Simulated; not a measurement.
# AlN: a line through an energy map, part 2 of 2

One line of a two-coordinate grid on AlN (P6_3mc, No. 186; 8 atoms in the cell): amplitude of mode 15 (668 cm⁻¹) is varied, at amplitude of mode 4 (239 cm⁻¹) = −0.029 Å.

DFT LDA, scalar-relativistic, plane waves, PAW.

## 9. Point (−0.029 Å, 0.045 Å)

input.yaml

```yaml
crystal:
  lattice:
    - [-3.0886152975, 0.0, 0.0]
    - [0.0, 5.3496386204, 0.0]
    - [1.5443076488, -2.6748193102, -4.9435842666]
  atoms:
    - { symbol: Al, position: [1.0085295628, 0.3364935103, 0.9984747457] }
    - { symbol: Al, position: [0.5085295628, 0.8364935103, 0.9984747457] }
    - { symbol: Al, position: [0.2399451829, 0.9119812353, 0.4984747457] }
    - { symbol: Al, position: [0.7399451829, 0.4119812353, 0.4984747457] }
    - { symbol: "N", position: [0.7999709471, 0.1500657812, 0.6165291791] }
    - { symbol: "N", position: [0.2999709471, 0.6500657812, 0.6165291791] }
    - { symbol: "N", position: [0.066558232, 0.7164633979, 0.1165291791] }
    - { symbol: "N", position: [0.566558232, 0.2164633979, 0.1165291791] }
basis:
  ecutwfc: 520.0
kpoints:
  mp_grid: { grid: [8, 8, 8] }
hamiltonian:
  xc: lda
  pseudopotentials: { kind: paw, paw: { folder: soft_1 } }
scf:
  occupations: { method: gaussian, width: 0.05 }
output:
  forces: true
  stress: true
  eigenvalues: true
```

Run with:

```
> dft run input.yaml --threads 2 --pin off --max-ram 4096MiB --backend cpu --events-out ev --progress --plain --runs-dir out
```

Standard output, cut to the lines that bear on the results:

```text
Warning: <dir> the record states the generating functional pbe (its physics header spells it `PBE`), which answers neither for hamiltonian.xc's functional nor for the lda family's — results may be inconsistent (PPs are generated against a specific XC)
[...]
Warning: RAYON_NUM_THREADS=2 ignored (pool sized by the plan → 2); use --threads N
[...]
Pseudopotentials: kind: paw
Pseudopotential: Al, paw, valence charge 3, recommended cutoff 420 eV (normal), <dir>
Pseudopotential: N, paw, valence charge 5, recommended cutoff 420 eV (normal), <dir>
Functional definition: SPW92
[...]
Crystal: 8 atoms, lattice volume = 81.683 Å³
Basis set: ecut = 520 eV, 2223 PW (Γ)
Bands: 24, of which v1, the nominal top of the filled ones, is band 16 counted from 1 (15 counted from 0)
Symmetry: 4 space group operations
Space group: P21 (ITA 4), of the structure as read, at distance tolerance 4.3e-5 Å
k-points: 150 of 512 (time reversal used)
[...]
SCF iter   1: F=—  HF=-3565.476169 eV  |F-HF|=—  |Δ(HF+E_count)|=         —  Δρ=1.38e-1  dr2=1.88e1  ethr=3.10e-3  ⟨swp⟩=6.7  Hψ=19416  notcnv=0  defer=3
[...]
SCF iter   7: F=-3559.282706 eV  HF=-3559.282706 eV  |F-HF|=6.08e-10  |Δ(HF+E_count)|=   1.40e-8  Δρ=1.90e-6  dr2=1.53e-9  ethr=1.81e-10  ⟨swp⟩=2.0  Hψ=11075  notcnv=0
[...]
SCF converged after 7 iterations
Free energy (F): -3559.282706 eV
[...]
E sigma→0 (E₀):  -3559.282706 eV
Fermi energy:    9.297855 eV
[...]
--- Forces (eV/Å), atoms counted from 1 ---
  atom   1  Al     0.15094535    -1.05060163     0.08186440
  atom   2  Al     0.15094535    -1.05060163     0.08186440
  atom   3  Al    -0.15094535     1.05060163     0.08186440
  atom   4  Al    -0.15094535     1.05060163     0.08186440
  atom   5  N     -0.07777272    -1.17240537    -0.08186970
  atom   6  N     -0.07777272    -1.17240537    -0.08186970
  atom   7  N      0.07777272     1.17240537    -0.08186970
  atom   8  N      0.07777272     1.17240537    -0.08186970
[...]
--- Stress (GPa, compression-positive) ---
       -4.985953      -0.170189      -0.000000
       -0.170189       6.753028      -0.000000
       -0.000000      -0.000000       0.291869
  P = ⅓ Tr σ = 0.6863 GPa (6.863 kbar)
--- Band table (eV; the first three rows and the last of 150) ---
[... band rows left out ...]
[...]
```

Wall time 31 s (2 threads of Arm Neoverse N1, shared host); peak memory 0.54 GiB.

That is 157 meV from the zero.

## 10. Point (−0.029 Å, 0.068 Å)

input.yaml

```yaml
crystal:
  lattice:
    - [-3.0886152975, 0.0, 0.0]
    - [0.0, 5.3496386204, 0.0]
    - [1.5443076488, -2.6748193102, -4.9435842666]
  atoms:
    - { symbol: Al, position: [1.0085285012, 0.3384581806, 0.9984726225] }
    - { symbol: Al, position: [0.5085285012, 0.8384581806, 0.9984726225] }
    - { symbol: Al, position: [0.2399441213, 0.9100144418, 0.4984726225] }
    - { symbol: Al, position: [0.7399441213, 0.4100144418, 0.4984726225] }
    - { symbol: "N", position: [0.7999729921, 0.1543111018, 0.6165332691] }
    - { symbol: "N", position: [0.2999729921, 0.6543111018, 0.6165332691] }
    - { symbol: "N", position: [0.066560277, 0.7122221673, 0.1165332691] }
    - { symbol: "N", position: [0.566560277, 0.2122221673, 0.1165332691] }
basis:
  ecutwfc: 520.0
kpoints:
  mp_grid: { grid: [8, 8, 8] }
hamiltonian:
  xc: lda
  pseudopotentials: { kind: paw, paw: { folder: soft_1 } }
scf:
  occupations: { method: gaussian, width: 0.05 }
output:
  forces: true
  stress: true
  eigenvalues: true
```

Run with:

```
> dft run input.yaml --threads 2 --pin off --max-ram 4096MiB --backend cpu --events-out ev --progress --plain --runs-dir out
```

Standard output, cut to the lines that bear on the results:

```text
Warning: <dir> the record states the generating functional pbe (its physics header spells it `PBE`), which answers neither for hamiltonian.xc's functional nor for the lda family's — results may be inconsistent (PPs are generated against a specific XC)
[...]
Warning: RAYON_NUM_THREADS=2 ignored (pool sized by the plan → 2); use --threads N
[...]
[... 4 set-up lines as earlier in the session ...]
[...]
Crystal: 8 atoms, lattice volume = 81.683 Å³
Basis set: ecut = 520 eV, 2223 PW (Γ)
Bands: 24, of which v1, the nominal top of the filled ones, is band 16 counted from 1 (15 counted from 0)
[... 2 set-up lines as earlier in the session ...]
k-points: 150 of 512 (time reversal used)
[...]
SCF iter   1: F=—  HF=-3565.365063 eV  |F-HF|=—  |Δ(HF+E_count)|=         —  Δρ=1.39e-1  dr2=1.91e1  ethr=3.10e-3  ⟨swp⟩=6.7  Hψ=19388  notcnv=0  defer=5
[...]
SCF iter   7: F=-3559.087783 eV  HF=-3559.087783 eV  |F-HF|=5.16e-10  |Δ(HF+E_count)|=   1.96e-8  Δρ=1.85e-6  dr2=1.41e-9  ethr=2.32e-10  ⟨swp⟩=2.0  Hψ=11272  notcnv=0
[...]
SCF converged after 7 iterations
Free energy (F): -3559.087783 eV
[...]
E sigma→0 (E₀):  -3559.087783 eV
Fermi energy:    9.291298 eV
[...]
--- Forces (eV/Å), atoms counted from 1 ---
  atom   1  Al     0.14505600    -1.68607013     0.18545876
  atom   2  Al     0.14505600    -1.68607013     0.18545876
  atom   3  Al    -0.14505600     1.68607013     0.18545876
  atom   4  Al    -0.14505600     1.68607013     0.18545876
  atom   5  N     -0.07871080    -1.87355372    -0.18546134
  atom   6  N     -0.07871080    -1.87355372    -0.18546134
  atom   7  N      0.07871080     1.87355372    -0.18546134
  atom   8  N      0.07871080     1.87355372    -0.18546134
[...]
--- Stress (GPa, compression-positive) ---
       -7.058535      -0.205000      -0.000000
       -0.205000      11.263669      -0.000000
       -0.000000      -0.000000       0.707395
  P = ⅓ Tr σ = 1.6375 GPa (16.375 kbar)
--- Band table (eV; the first three rows and the last of 150) ---
[... band rows left out ...]
[...]
```

Run time: 31 s. Hardware: 2 threads of Arm Neoverse N1, shared host; peak memory 0.54 GiB.

Energy on the map's scale: 352 meV.

## 11. The line in numbers

The summary covers parts 1 to 2.

```
amplitude of mode 15 (668 cm⁻¹), largest displacement (Å)  step  energy (meV)  slope (meV per Å)  pressure (GPa)  largest force on an atom (eV/Å)
                                                   −0.068     3           280              −7373            1.33                             1.32
                                                   −0.045     5           137              −5222            0.60                             0.93
                                                   −0.023     6            46              −2786            0.14                             0.50
                                                    0.000     7            13                −14           −0.03                             0.16
                                                    0.023     8            48               3119            0.15                             0.56
                                                    0.045     9           157               6636            0.69                             1.18
                                                    0.068    10           352              10618            1.64                             1.88
```

Energies count from the relaxed high-symmetry cell. Slopes come from the forces (and the stress, where the cell changes), not from differences of energies.

| run | outcome |
| --- | --- |
| step 4, run with symmetry.detect false, xc pbe, n_extra_bands 1, ecutwfc left out (against step 3) | converged; the pressure goes from 1.3 to 10.0 GPa; the gap on the mesh goes from 4.37 to 4.34 eV |

Of the points computed the energy is lowest at 0.000 Å, 13 meV from the zero. Energies and slopes round the minimum, fitted together, put the minimum at 0.0001 Å, with a curvature of about 130000 meV per Å². The highest point computed, at 0.068 Å, lies 339 meV above the lowest. This is one cut through a surface in two coordinates; the map's lowest point lies off it. A rigid map gives upper bounds: relaxing the other coordinates can only lower a point.

These are semilocal Kohn-Sham gaps, which aren't the measured quantity. Such gaps usually fall short of the measured ones.
